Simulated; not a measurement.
**C6H2O2S2: geometry at several levels**

Aim: geometry at several levels, for C6H2O2S2, with the cost of each level.

Program: an electronic-structure code. Level of theory: the levels named in each step. These are calculated values, not measurements.

**Experimental background.**

“The most stable isomer of H2C4-(OCS)2 van der Waals complex: Theory and experiment agree on a structure with C2 symmetry”, 2019, arxiv:1907.05822 reports, for the gas of C6H2O2S2: rotational constant 611.622 ± 0.085 MHz.

The runs below are set against these values where they give the same quantity.

## 1. Starting point

Bond lengths: C1–C2 1.204 Å, C2–C3 1.361 Å, C3–C4 1.204 Å, O5–C6 1.155 Å, C6–S7 1.537 Å, O8–C9 1.154 Å, C9–S10 1.537 Å, C1–H11 1.048 Å, C4–H12 1.048 Å. Angles: C1–C2–C3 179.4°, C2–C1–H11 179.8°, C2–C3–C4 179.4°, C3–C4–H12 179.5°, O5–C6–S7 179.3°, O8–C9–S10 179.0°.

Structure file:

```xyz
12

C    -0.6719    0.6935    2.2303
C    -0.7896   -0.3484    1.6384
C    -0.9156   -1.5199    0.9582
C    -1.0244   -2.5504    0.3456
O     0.0469    0.5417   -1.5416
C    -1.1008    0.6346   -1.4503
S    -2.6285    0.7664   -1.3453
O     1.9523    1.6997    0.6117
C     2.1979    0.5884    0.4187
S     2.5471   -0.8892    0.1775
H    -0.5690    1.5991    2.7483
H    -1.1173   -3.4524   -0.1804
```

## 2. A rough first relaxation, PBE-D4/def2-SVP

This run stands in another session on the same molecule. It ended at:

```xyz
12

C    -0.6635    0.6325    2.2166
C    -0.8110   -0.4588    1.6684
C    -0.9752   -1.6636    1.0392
C    -1.1230   -2.7391    0.4609
O     0.0699    0.7116   -1.7770
C    -1.0867    0.7871   -1.5952
S    -2.6387    0.8900   -1.3579
O     1.9862    1.8057    0.6876
C     2.2754    0.6913    0.4589
S     2.6734   -0.8011    0.1609
H    -0.5277    1.5932    2.6931
H    -1.2519   -3.6859   -0.0444
```

## 3. Relaxation, HF/STO-3G

Contents of input.yaml:

```yaml
crystal:
  periodic: [false, false, false]
  atoms:
    - { symbol: C, position_ang: [-0.66354457, 0.63248183, 2.2166393] }
    - { symbol: C, position_ang: [-0.81100941, -0.45883694, 1.66837929] }
    - { symbol: C, position_ang: [-0.97519922, -1.6635725, 1.03924559] }
    - { symbol: C, position_ang: [-1.12295855, -2.73906575, 0.46087269] }
    - { symbol: O, position_ang: [0.06990059, 0.71163692, -1.77704587] }
    - { symbol: C, position_ang: [-1.08674092, 0.78709533, -1.59521989] }
    - { symbol: S, position_ang: [-2.63867577, 0.89000309, -1.35792976] }
    - { symbol: O, position_ang: [1.9861666, 1.80574076, 0.68764832] }
    - { symbol: C, position_ang: [2.27543185, 0.69131961, 0.45894987] }
    - { symbol: S, position_ang: [2.67339086, -0.80108418, 0.16086265] }
    - { symbol: H, position_ang: [-0.52769929, 1.59321074, 2.69306146] }
    - { symbol: H, position_ang: [-1.25185217, -3.68593893, -0.04438366] }
basis:
  gaussian: { orbitals: STO-3G }
hamiltonian:
  xc: hf
relax:
  f_tol: 0.002
  max_steps: 150
```

Launch:

```console
dft run input.yaml --threads 4 --pin off --max-ram 10240MiB --backend cpu --events-out ev --progress --plain --runs-dir out
```

What it wrote:

```text
Warning: RAYON_NUM_THREADS=4 ignored (pool sized by the plan → 4); use --threads N
The last accepted step is kept in <dir> (removed where the run ends without a failure and the disk answers)
Engine: dft, aarch64-unknown-linux-gnu
Functional definition: HF
  exchange = exact_x
  correlation = 0
848 factors; integrals over basis functions are off by at most 2.0e-5 eV
mean field evaluation 1: about -31540.9586 eV, gradient 5.1e1 eV
mean field evaluation 2: about -31540.9626 eV, gradient 5.1e1 eV
mean field evaluation 4: about -31548.4527 eV, gradient 3.0e0 eV
mean field evaluation 8: about -31548.4945 eV, gradient 5.6e-2 eV
mean field -31548.49087682 eV, -1159.3856553881 hartree, gradient 5.8e-5 eV, S^2 0.000000; 0 other end points of the search recorded, 0 dependent functions left out
[... from here on, the SCF cycles and remarks between the steps are left out, and one step in 2 is shown ...]
relax step   1: F+E_penalty+E_count = -31548.49087682 eV  Δ(F+E_penalty+E_count) = +0.000e0 eV  max|allowed force component| = 7.944e0 eV/Å  Δτ_max = 0.0000 Å  (35 SCF iters, accepted)
relax step   2: F+E_penalty+E_count = -31548.94530041 eV  Δ(F+E_penalty+E_count) = -4.544e-1 eV  max|allowed force component| = 2.656e0 eV/Å  Δτ_max = 0.1947 Å  (39 SCF iters, accepted)
relax step   4: F+E_penalty+E_count = -31549.01555064 eV  Δ(F+E_penalty+E_count) = -6.093e-3 eV  max|allowed force component| = 2.124e-1 eV/Å  Δτ_max = 0.0522 Å  (30 SCF iters, accepted)
relax step   6: F+E_penalty+E_count = -31549.01850262 eV  Δ(F+E_penalty+E_count) = -1.101e-3 eV  max|allowed force component| = 1.342e-1 eV/Å  Δτ_max = 0.0903 Å  (41 SCF iters, accepted)
relax step   8: F+E_penalty+E_count = -31549.01960387 eV  Δ(F+E_penalty+E_count) = -7.618e-4 eV  max|allowed force component| = 1.102e-1 eV/Å  Δτ_max = 0.0221 Å  (30 SCF iters, accepted)
relax step  10: F+E_penalty+E_count = -31549.02052123 eV  Δ(F+E_penalty+E_count) = -5.037e-4 eV  max|allowed force component| = 1.488e-1 eV/Å  Δτ_max = 0.1173 Å  (40 SCF iters, accepted)
relax step  12: F+E_penalty+E_count = -31549.02152994 eV  Δ(F+E_penalty+E_count) = -6.776e-4 eV  max|allowed force component| = 2.073e-2 eV/Å  Δτ_max = 0.0732 Å  (30 SCF iters, accepted)
relax step  14: F+E_penalty+E_count = -31549.02252248 eV  Δ(F+E_penalty+E_count) = -9.161e-4 eV  max|allowed force component| = 5.389e-2 eV/Å  Δτ_max = 0.0411 Å  (30 SCF iters, accepted)
relax step  16: F+E_penalty+E_count = -31549.02272344 eV  Δ(F+E_penalty+E_count) = +1.421e-4 eV  max|allowed force component| = 2.842e-1 eV/Å  Δτ_max = 0.1663 Å  (38 SCF iters, rejected (line search))
relax step  18: F+E_penalty+E_count = -31549.02396185 eV  Δ(F+E_penalty+E_count) = -5.009e-4 eV  max|allowed force component| = 1.034e-1 eV/Å  Δτ_max = 0.0970 Å  (31 SCF iters, accepted)
relax step  20: F+E_penalty+E_count = -31549.02451310 eV  Δ(F+E_penalty+E_count) = -3.613e-4 eV  max|allowed force component| = 1.149e-1 eV/Å  Δτ_max = 0.0319 Å  (31 SCF iters, accepted)
relax step  22: F+E_penalty+E_count = -31549.02537381 eV  Δ(F+E_penalty+E_count) = -1.421e-4 eV  max|allowed force component| = 2.329e-1 eV/Å  Δτ_max = 0.1924 Å  (36 SCF iters, accepted)
relax step  24: F+E_penalty+E_count = -31549.02700803 eV  Δ(F+E_penalty+E_count) = -4.925e-4 eV  max|allowed force component| = 5.549e-2 eV/Å  Δτ_max = 0.0379 Å  (31 SCF iters, accepted)
relax step  26: F+E_penalty+E_count = -31549.02894620 eV  Δ(F+E_penalty+E_count) = -9.724e-4 eV  max|allowed force component| = 1.138e-1 eV/Å  Δτ_max = 0.0204 Å  (30 SCF iters, accepted)
relax step  28: F+E_penalty+E_count = -31549.03201857 eV  Δ(F+E_penalty+E_count) = -1.772e-3 eV  max|allowed force component| = 2.310e-1 eV/Å  Δτ_max = 0.1975 Å  (39 SCF iters, accepted)
relax step  30: F+E_penalty+E_count = -31549.03620291 eV  Δ(F+E_penalty+E_count) = -2.605e-3 eV  max|allowed force component| = 1.860e-1 eV/Å  Δτ_max = 0.1288 Å  (41 SCF iters, accepted)
relax step  32: F+E_penalty+E_count = -31549.03899897 eV  Δ(F+E_penalty+E_count) = -2.796e-3 eV  max|allowed force component| = 9.331e-2 eV/Å  Δτ_max = 0.0972 Å  (31 SCF iters, accepted)
relax step  34: F+E_penalty+E_count = -31549.04461312 eV  Δ(F+E_penalty+E_count) = -2.984e-3 eV  max|allowed force component| = 2.444e-1 eV/Å  Δτ_max = 0.1460 Å  (34 SCF iters, accepted)
relax step  36: F+E_penalty+E_count = -31549.05007351 eV  Δ(F+E_penalty+E_count) = -4.368e-3 eV  max|allowed force component| = 1.564e-1 eV/Å  Δτ_max = 0.0658 Å  (36 SCF iters, accepted)
relax step  38: F+E_penalty+E_count = -31549.05567815 eV  Δ(F+E_penalty+E_count) = -3.777e-3 eV  max|allowed force component| = 1.950e-1 eV/Å  Δτ_max = 0.1292 Å  (34 SCF iters, accepted)
relax step  40: F+E_penalty+E_count = -31549.06025174 eV  Δ(F+E_penalty+E_count) = -4.295e-3 eV  max|allowed force component| = 1.462e-1 eV/Å  Δτ_max = 0.0419 Å  (30 SCF iters, accepted)
relax step  42: F+E_penalty+E_count = -31549.06210981 eV  Δ(F+E_penalty+E_count) = -1.792e-4 eV  max|allowed force component| = 4.253e-1 eV/Å  Δτ_max = 0.1951 Å  (39 SCF iters, accepted)
relax step  44: F+E_penalty+E_count = -31549.06576363 eV  Δ(F+E_penalty+E_count) = -8.669e-4 eV  max|allowed force component| = 3.596e-2 eV/Å  Δτ_max = 0.0391 Å  (31 SCF iters, accepted)
relax step  46: F+E_penalty+E_count = -31549.06601885 eV  Δ(F+E_penalty+E_count) = +6.092e-4 eV  max|allowed force component| = 3.762e-1 eV/Å  Δτ_max = 0.1397 Å  (39 SCF iters, rejected (line search))
relax step  48: F+E_penalty+E_count = -31549.06756928 eV  Δ(F+E_penalty+E_count) = -7.070e-4 eV  max|allowed force component| = 1.167e-1 eV/Å  Δτ_max = 0.0975 Å  (42 SCF iters, accepted)
relax step  50: F+E_penalty+E_count = -31549.06849954 eV  Δ(F+E_penalty+E_count) = -7.257e-4 eV  max|allowed force component| = 6.588e-2 eV/Å  Δτ_max = 0.0304 Å  (37 SCF iters, accepted)
relax step  52: F+E_penalty+E_count = -31549.06918539 eV  Δ(F+E_penalty+E_count) = -3.890e-4 eV  max|allowed force component| = 1.011e-1 eV/Å  Δτ_max = 0.0876 Å  (35 SCF iters, accepted)
relax step  54: F+E_penalty+E_count = -31549.06949446 eV  Δ(F+E_penalty+E_count) = -3.091e-4 eV  max|allowed force component| = 3.494e-2 eV/Å  Δτ_max = 0.0403 Å  (36 SCF iters, accepted)
relax step  56: F+E_penalty+E_count = -31549.06994107 eV  Δ(F+E_penalty+E_count) = -2.301e-4 eV  max|allowed force component| = 5.589e-2 eV/Å  Δτ_max = 0.0127 Å  (37 SCF iters, accepted)
relax step  58: F+E_penalty+E_count = -31549.07017713 eV  Δ(F+E_penalty+E_count) = -3.645e-5 eV  max|allowed force component| = 1.491e-1 eV/Å  Δτ_max = 0.0941 Å  (34 SCF iters, accepted)
relax step  60: F+E_penalty+E_count = -31549.07043186 eV  Δ(F+E_penalty+E_count) = -1.186e-7 eV  max|allowed force component| = 4.089e-2 eV/Å  Δτ_max = 0.0001 Å  (38 SCF iters, accepted)
relax step  62: F+E_penalty+E_count = -31549.07028233 eV  Δ(F+E_penalty+E_count) = +3.045e-4 eV  max|allowed force component| = 2.015e-1 eV/Å  Δτ_max = 0.1111 Å  (34 SCF iters, rejected (line search))
relax step  64: F+E_penalty+E_count = -31549.07062755 eV  Δ(F+E_penalty+E_count) = -4.075e-5 eV  max|allowed force component| = 1.939e-3 eV/Å  Δτ_max = 0.0115 Å  (37 SCF iters, accepted)
relax step  66: F+E_penalty+E_count = -31549.07083176 eV  Δ(F+E_penalty+E_count) = -6.306e-5 eV  max|allowed force component| = 5.272e-2 eV/Å  Δτ_max = 0.0223 Å  (37 SCF iters, accepted)
relax step  68: F+E_penalty+E_count = -31549.07098735 eV  Δ(F+E_penalty+E_count) = -5.720e-5 eV  max|allowed force component| = 5.721e-2 eV/Å  Δτ_max = 0.0535 Å  (36 SCF iters, accepted)
relax step  70: F+E_penalty+E_count = -31549.07108871 eV  Δ(F+E_penalty+E_count) = -4.844e-5 eV  max|allowed force component| = 1.797e-2 eV/Å  Δτ_max = 0.0277 Å  (36 SCF iters, accepted)
relax step  72: F+E_penalty+E_count = -31549.07115237 eV  Δ(F+E_penalty+E_count) = -3.599e-5 eV  max|allowed force component| = 1.872e-2 eV/Å  Δτ_max = 0.0029 Å  (38 SCF iters, accepted)
relax step  74: F+E_penalty+E_count = -31549.07118626 eV  Δ(F+E_penalty+E_count) = -6.461e-6 eV  max|allowed force component| = 5.330e-2 eV/Å  Δτ_max = 0.0565 Å  (35 SCF iters, accepted)
relax step  76: F+E_penalty+E_count = -31549.07123736 eV  Δ(F+E_penalty+E_count) = -1.556e-5 eV  max|allowed force component| = 5.136e-3 eV/Å  Δτ_max = 0.0155 Å  (38 SCF iters, accepted)
relax step  78: F+E_penalty+E_count = -31549.07126192 eV  Δ(F+E_penalty+E_count) = -1.174e-5 eV  max|allowed force component| = 1.088e-2 eV/Å  Δτ_max = 0.0006 Å  (37 SCF iters, accepted)
relax step  80: F+E_penalty+E_count = -31549.07126964 eV  Δ(F+E_penalty+E_count) = -7.693e-6 eV  max|allowed force component| = 4.395e-3 eV/Å  Δτ_max = 0.0154 Å  (37 SCF iters, accepted)
relax step  82: F+E_penalty+E_count = -31549.07127804 eV  Δ(F+E_penalty+E_count) = -3.234e-6 eV  max|allowed force component| = 6.148e-3 eV/Å  Δτ_max = 0.0042 Å  (37 SCF iters, accepted)
relax step  84: F+E_penalty+E_count = -31549.07128100 eV  Δ(F+E_penalty+E_count) = -8.786e-7 eV  max|allowed force component| = 2.430e-3 eV/Å  Δτ_max = 0.0109 Å  (38 SCF iters, accepted)
relax step  86: F+E_penalty+E_count = -31549.07128146 eV  Δ(F+E_penalty+E_count) = -7.216e-8 eV  max|allowed force component| = 3.835e-4 eV/Å  Δτ_max = 0.0031 Å  (37 SCF iters, accepted)
[... 2 lines left out ...]
mean field -31549.07128146 eV, -1159.4069848652 hartree, gradient 2.2e-5 eV, S^2 0.000000; 1 other end points of the search recorded, 0 dependent functions left out
[... 2 lines left out ...]
Total energy: -31549.07128146 eV, -1159.4069848652 hartree
Atom 0 at     0.000627    -0.761284     1.488209 Å, force     0.000150    -0.000068    -0.000215 eV/Å
Atom 1 at    -0.917171    -1.494182     1.516369 Å, force    -0.000114     0.000047     0.000160 eV/Å
Atom 2 at    -2.017475    -2.372347     1.549419 Å, force    -0.000334    -0.000231    -0.000067 eV/Å
Atom 3 at    -2.935503    -3.104593     1.576264 Å, force     0.000383     0.000187    -0.000048 eV/Å
Atom 4 at     0.397060     1.323840    -1.268219 Å, force    -0.000049     0.000074     0.000022 eV/Å
Atom 5 at    -0.561442     0.948644    -1.837945 Å, force     0.000083    -0.000141    -0.000044 eV/Å
Atom 6 at    -1.820112     0.459388    -2.591502 Å, force    -0.000027     0.000062     0.000017 eV/Å
Atom 7 at     2.425318     1.316722     1.188489 Å, force     0.000096     0.000291    -0.000088 eV/Å
Atom 8 at     2.855326     2.123016     0.446743 Å, force    -0.000026    -0.000232    -0.000082 eV/Å
Atom 9 at     3.434332     3.185477    -0.515823 Å, force    -0.000089    -0.000047     0.000190 eV/Å
Atom 10 at     0.834705    -0.092681     1.458430 Å, force    -0.000050     0.000046     0.000111 eV/Å
Atom 11 at    -3.768454    -3.769011     1.600645 Å, force    -0.000021     0.000011     0.000043 eV/Å
Dipole moment:     0.015145     0.077006    -0.101565 e Å
```

Run time: 58 s. Hardware: 4 threads of Arm Neoverse V2, shared host; peak memory 0.14 GiB.

Step by step:

| step | energy from step 1 (eV) | largest force component (eV/Å) |
| --- | --- | --- |
| 1 | 0.0000 | 7.9437 |
| 2 | -0.4544 | 2.6556 |
| 3 | -0.5186 | 0.5417 |
| 4 | -0.5247 | 0.2124 |
| 5 | -0.5265 | 0.0493 |
| 6 | -0.5276 | 0.1342 |
| 7 | -0.5280 | 0.2548 |
| 8 | -0.5287 | 0.1102 |
| 9 | -0.5291 | 0.0295 |
| 10 | -0.5296 | 0.1488 |
| 11 | -0.5300 | 0.0905 |
| 12 | -0.5307 | 0.0207 |
| 13 | -0.5307 | 0.2194 |
| 14 | -0.5316 | 0.0539 |
| 15 | -0.5320 | 0.0455 |
| 16 | -0.5318 | 0.2842 |
| 17 | -0.5326 | 0.0342 |
| 18 | -0.5331 | 0.1034 |
| 19 | -0.5333 | 0.1393 |
| 20 | -0.5336 | 0.1149 |
| 21 | -0.5344 | 0.0840 |
| 22 | -0.5345 | 0.2329 |
| 23 | -0.5356 | 0.0754 |
| 24 | -0.5361 | 0.0555 |
| 25 | -0.5371 | 0.2027 |
| 26 | -0.5381 | 0.1138 |
| 27 | -0.5394 | 0.0557 |
| 28 | -0.5411 | 0.2310 |
| 29 | -0.5427 | 0.1585 |
| 30 | -0.5453 | 0.1860 |
| 31 | -0.5452 | 0.4847 |
| 32 | -0.5481 | 0.0933 |
| 33 | -0.5508 | 0.0913 |
| 34 | -0.5537 | 0.2444 |
| 35 | -0.5548 | 0.4452 |
| 36 | -0.5592 | 0.1564 |
| 37 | -0.5610 | 0.2674 |
| 38 | -0.5648 | 0.1950 |
| 39 | -0.5651 | 0.4919 |
| 40 | -0.5694 | 0.1462 |
| 41 | -0.5711 | 0.0662 |
| 42 | -0.5712 | 0.4253 |
| 43 | -0.5740 | 0.1730 |
| 44 | -0.5749 | 0.0360 |
| 45 | -0.5758 | 0.1032 |
| 46 | -0.5751 | 0.3762 |
| 47 | -0.5760 | 0.0344 |
| 48 | -0.5767 | 0.1167 |
| 49 | -0.5769 | 0.2140 |
| 50 | -0.5776 | 0.0659 |
| 51 | -0.5779 | 0.0099 |
| 52 | -0.5783 | 0.1011 |
| 53 | -0.5782 | 0.2115 |
| 54 | -0.5786 | 0.0349 |
| 55 | -0.5788 | 0.1226 |
| 56 | -0.5791 | 0.0559 |
| 57 | -0.5793 | 0.0435 |
| 58 | -0.5793 | 0.1491 |
| 59 | -0.5796 | 0.0409 |
| 60 | -0.5796 | 0.0409 |
| 61 | -0.5797 | 0.0201 |
| 62 | -0.5794 | 0.2015 |
| 63 | -0.5549 | 1.3731 |
| 64 | -0.5798 | 0.0019 |
| 65 | -0.5799 | 0.0593 |
| 66 | -0.5800 | 0.0527 |
| 67 | -0.5801 | 0.0216 |
| 68 | -0.5801 | 0.0572 |
| 69 | -0.5802 | 0.0286 |
| 70 | -0.5802 | 0.0180 |
| 71 | -0.5802 | 0.0532 |
| 72 | -0.5803 | 0.0187 |
| 73 | -0.5803 | 0.0089 |
| 74 | -0.5803 | 0.0533 |
| 75 | -0.5803 | 0.0157 |
| 76 | -0.5804 | 0.0051 |
| 77 | -0.5804 | 0.0291 |
| 78 | -0.5804 | 0.0109 |
| 79 | -0.5804 | 0.0107 |
| 80 | -0.5804 | 0.0044 |
| 81 | -0.5804 | 0.0139 |
| 82 | -0.5804 | 0.0061 |
| 83 | -0.5804 | 0.0021 |
| 84 | -0.5804 | 0.0024 |
| 85 | -0.5804 | 0.0010 |
| 86 | -0.5804 | 0.0004 |

Step 1 is the start. Steps 16, 31, 46, 53, 62, 63 were tried and not accepted.

Before: Bond lengths: C1–C2 1.230 Å, C2–C3 1.369 Å, C3–C4 1.230 Å, O5–C6 1.173 Å, C6–S7 1.573 Å, O8–C9 1.174 Å, C9–S10 1.573 Å, C1–H11 1.081 Å, C4–H12 1.081 Å. Angles: C1–C2–C3 179.1°, C2–C1–H11 179.6°, C2–C3–C4 179.3°, C3–C4–H12 179.8°, O5–C6–S7 179.8°, O8–C9–S10 179.5°.

After: Bond lengths: C1–C2 1.175 Å, C2–C3 1.408 Å, C3–C4 1.175 Å, O5–C6 1.176 Å, C6–S7 1.546 Å, O8–C9 1.177 Å, C9–S10 1.546 Å, C1–H11 1.069 Å, C4–H12 1.066 Å. Angles: C1–C2–C3 180.0°, C2–C1–H11 179.8°, C2–C3–C4 180.0°, C3–C4–H12 180.0°, O5–C6–S7 179.8°, O8–C9–S10 179.3°.

[end of part 1 of 3]
